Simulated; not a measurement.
This script for a single point of MgRe3 (distorted cell) with the program through its Python package holds a mistake.

Script `mgre3_scf.py`:
```python
"""Single point of MgRe3, distorted."""

import dft as az
import matplotlib.pyplot as plt
import numpy as np

lattice = az.Lattice.of(
    (0.0, 3.11453, 3.11453),
    (3.11453, 0.0, 3.11453),
    (3.11453, 3.11453, 0.0),
)
sites = [
    ("Mg", (0.99997, 0.00367, 0.99538)),
    ("Re", (0.24988, 0.25056, 0.24646)),
    ("Re", (0.49963, 0.49635, 0.50429)),
    ("Re", (0.74682, 0.75258, 0.75123)),
]
xtal = az.Crystal(lattice=lattice)
for symbol, position in sites:
    xtal = xtal.atom(symbol, position)

# settings of the run
setup = (
    xtal
    .pseudopotentials("paw")
    .basis(510)
    .kpoints(5, 5, 5)
    .occupations("cold", width=0.1)
    .functional(az.Functional.PBE, dispersion="d3bj")
    .band_table()
    .density_of_states(energy_step=0.1, projected=True)
)
planned = setup.session().plan(threads=1)
facts = planned.describe()
print("plan:", facts["n_bands"], "bands,", len(facts["kpoints_frac"]), "k-points, plane waves", facts["n_pw_range"], "grid", facts["fft_dense"])
outcome = planned.execute()
data = outcome.report

for key in ("converged", "n_iterations", "n_electrons", "n_kpoints", "n_pw", "n_symmetry_ops", "free_energy_ev", "fermi_energy_ev"):
    print(f"{key:18s} {data[key]}")

# the band energy is the weighted sum of filled levels
eps, occ = np.array(data["eigenvalues_ev"]), np.array(data["occupations"])
wk = np.tile(data["kweights"], len(eps) // len(data["kweights"]))
print(f"sum of w f eps = {wk @ (eps * occ).sum(axis=1):.4f} eV, reported band energy {data['components']['e_band']:.4f} eV")

dos = outcome.density_of_states()
energy = np.asarray(dos.energies_ev) - dos.fermi_ev
projected = outcome.projected_density_of_states()
fig, ax = plt.subplots(figsize=(5, 3.4))
for name in sorted({site.species for site in projected.sites}):
    curve = sum(np.sum(part.g_bin_mean_per_ev, axis=0) for site in projected.sites if site.species == name for shell in site.shells for part in shell.curves)
    ax.plot(energy, curve, label=name)
    window = (energy > -4) & (energy <= 0)
    print(f"{name}: {curve[window].sum() * (energy[1] - energy[0]):.3f} projected states in the 4 eV under E_F")
ax.set(xlim=(-8, 6), xlabel="E - E_F (eV)", ylabel="states/eV")
ax.legend()
fig.savefig("pdos.png", dpi=100)

table = np.array(data["eigenvalues_ev"]) - data["fermi_energy_ev"]
filling = np.array(data["occupations"])
weights = np.tile(data["kweights"], len(table) // len(data["kweights"]))
print("band   lowest  highest (eV from E_F)  electrons")
for band in range(table.shape[1]):
    if table[:, band].max() > -8:
        print(f"{band + 1:4d} {table[:, band].min():8.3f} {table[:, band].max():8.3f} {weights @ filling[:, band]:18.4f}")
print("electrons counted from the table:", round(float(weights @ filling.sum(axis=1)), 5))
```

```console
$ python mgre3_scf.py
Traceback (most recent call last):
  File "mgre3_scf.py", line 25, in <module>
    .pseudopotentials("paw")
     ^^^^^^^^^^^^^^^^
AttributeError: 'Crystal' object has no attribute 'pseudopotentials'
```

What is wrong, and how is it mended?

The fault: settings are called on the crystal, without .calculation(). The change:

`mgre3_scf.py`:
```python
"""Single point of MgRe3, distorted."""

import dft as az
import matplotlib.pyplot as plt
import numpy as np

lattice = az.Lattice.of(
    (0.0, 3.11453, 3.11453),
    (3.11453, 0.0, 3.11453),
    (3.11453, 3.11453, 0.0),
)
sites = [
    ("Mg", (0.99997, 0.00367, 0.99538)),
    ("Re", (0.24988, 0.25056, 0.24646)),
    ("Re", (0.49963, 0.49635, 0.50429)),
    ("Re", (0.74682, 0.75258, 0.75123)),
]
xtal = az.Crystal(lattice=lattice)
for symbol, position in sites:
    xtal = xtal.atom(symbol, position)

# settings of the run
setup = (
    xtal.calculation()
    .pseudopotentials("paw")
    .basis(510)
    .kpoints(5, 5, 5)
    .occupations("cold", width=0.1)
    .functional(az.Functional.PBE, dispersion="d3bj")
    .band_table()
    .density_of_states(energy_step=0.1, projected=True)
)
planned = setup.session().plan(threads=1)
facts = planned.describe()
print("plan:", facts["n_bands"], "bands,", len(facts["kpoints_frac"]), "k-points, plane waves", facts["n_pw_range"], "grid", facts["fft_dense"])
outcome = planned.execute()
data = outcome.report

for key in ("converged", "n_iterations", "n_electrons", "n_kpoints", "n_pw", "n_symmetry_ops", "free_energy_ev", "fermi_energy_ev"):
    print(f"{key:18s} {data[key]}")

# the band energy is the weighted sum of filled levels
eps, occ = np.array(data["eigenvalues_ev"]), np.array(data["occupations"])
wk = np.tile(data["kweights"], len(eps) // len(data["kweights"]))
print(f"sum of w f eps = {wk @ (eps * occ).sum(axis=1):.4f} eV, reported band energy {data['components']['e_band']:.4f} eV")

dos = outcome.density_of_states()
energy = np.asarray(dos.energies_ev) - dos.fermi_ev
projected = outcome.projected_density_of_states()
fig, ax = plt.subplots(figsize=(5, 3.4))
for name in sorted({site.species for site in projected.sites}):
    curve = sum(np.sum(part.g_bin_mean_per_ev, axis=0) for site in projected.sites if site.species == name for shell in site.shells for part in shell.curves)
    ax.plot(energy, curve, label=name)
    window = (energy > -4) & (energy <= 0)
    print(f"{name}: {curve[window].sum() * (energy[1] - energy[0]):.3f} projected states in the 4 eV under E_F")
ax.set(xlim=(-8, 6), xlabel="E - E_F (eV)", ylabel="states/eV")
ax.legend()
fig.savefig("pdos.png", dpi=100)

table = np.array(data["eigenvalues_ev"]) - data["fermi_energy_ev"]
filling = np.array(data["occupations"])
weights = np.tile(data["kweights"], len(table) // len(data["kweights"]))
print("band   lowest  highest (eV from E_F)  electrons")
for band in range(table.shape[1]):
    if table[:, band].max() > -8:
        print(f"{band + 1:4d} {table[:, band].min():8.3f} {table[:, band].max():8.3f} {weights @ filling[:, band]:18.4f}")
print("electrons counted from the table:", round(float(weights @ filling.sum(axis=1)), 5))
```

The mended script runs so:

```console
$ python mgre3_scf.py
plan: 33 bands, 63 k-points, plane waves [1571, 1596] grid [36, 36, 36]
converged          True
n_iterations       7
n_electrons        55.0
n_kpoints          63
n_pw               1591
n_symmetry_ops     1
free_energy_ev     -34529.22333580359
fermi_energy_ev    19.947878433631075
sum of w f eps = -614.6724 eV, reported band energy -614.6724 eV
Mg: 0.248 projected states in the 4 eV under E_F
Re: 13.800 projected states in the 4 eV under E_F
band   lowest  highest (eV from E_F)  electrons
  17   -9.566   -5.945             2.0000
  18   -5.909   -4.902             2.0000
  19   -5.517   -4.393             2.0000
  20   -4.815   -3.777             2.0000
  21   -4.150   -3.437             2.0000
  22   -3.771   -3.154             2.0000
  23   -3.757   -2.839             2.0000
  24   -2.973   -1.216             2.0000
  25   -2.965   -1.046             2.0000
  26   -1.552    1.076             1.7654
  27   -1.305    1.117             1.7602
  28   -0.948    1.152             1.4398
  29    0.010    1.414             0.0346
  30    0.759    1.619             0.0000
  31    1.489    2.415             0.0000
  32    1.893    2.557             0.0000
  33    2.395    5.974             0.0000
electrons counted from the table: 55.0
```

Absolute energies stand on the zero of these potentials, so only differences at equal settings mean something. A total without «per atom» is that of the cell as typed. Spin is left out of this run. Dispersion corrections can be off by several per cent in the lattices of metals, and by several GPa in the pressure at a fixed cell. For a metal this k-point mesh is coarse: on a finer one energies can move by several to tens of meV an atom and pressures by half a GPa or more, differences at one mesh by less. An absolute Fermi energy rests on an arbitrary zero of the periodic potential and has no direct meaning. Projections exist only for the shells that the potentials hold, some of them semicore, and samples at single energies can miss narrow peaks. The cell is a database structure, distorted on purpose. Gaps and levels are Kohn-Sham values on a finite set of k-points, without spin-orbit coupling. The computed bands are complete only to about 2.4 eV above the Fermi level; beyond that the density of states is undercounted. Run time: 13 s on 1 thread of Arm Neoverse V2, on a shared host, peak memory 0.47 GiB.

(Lines on the test bed's own set-up are left out of the output.)
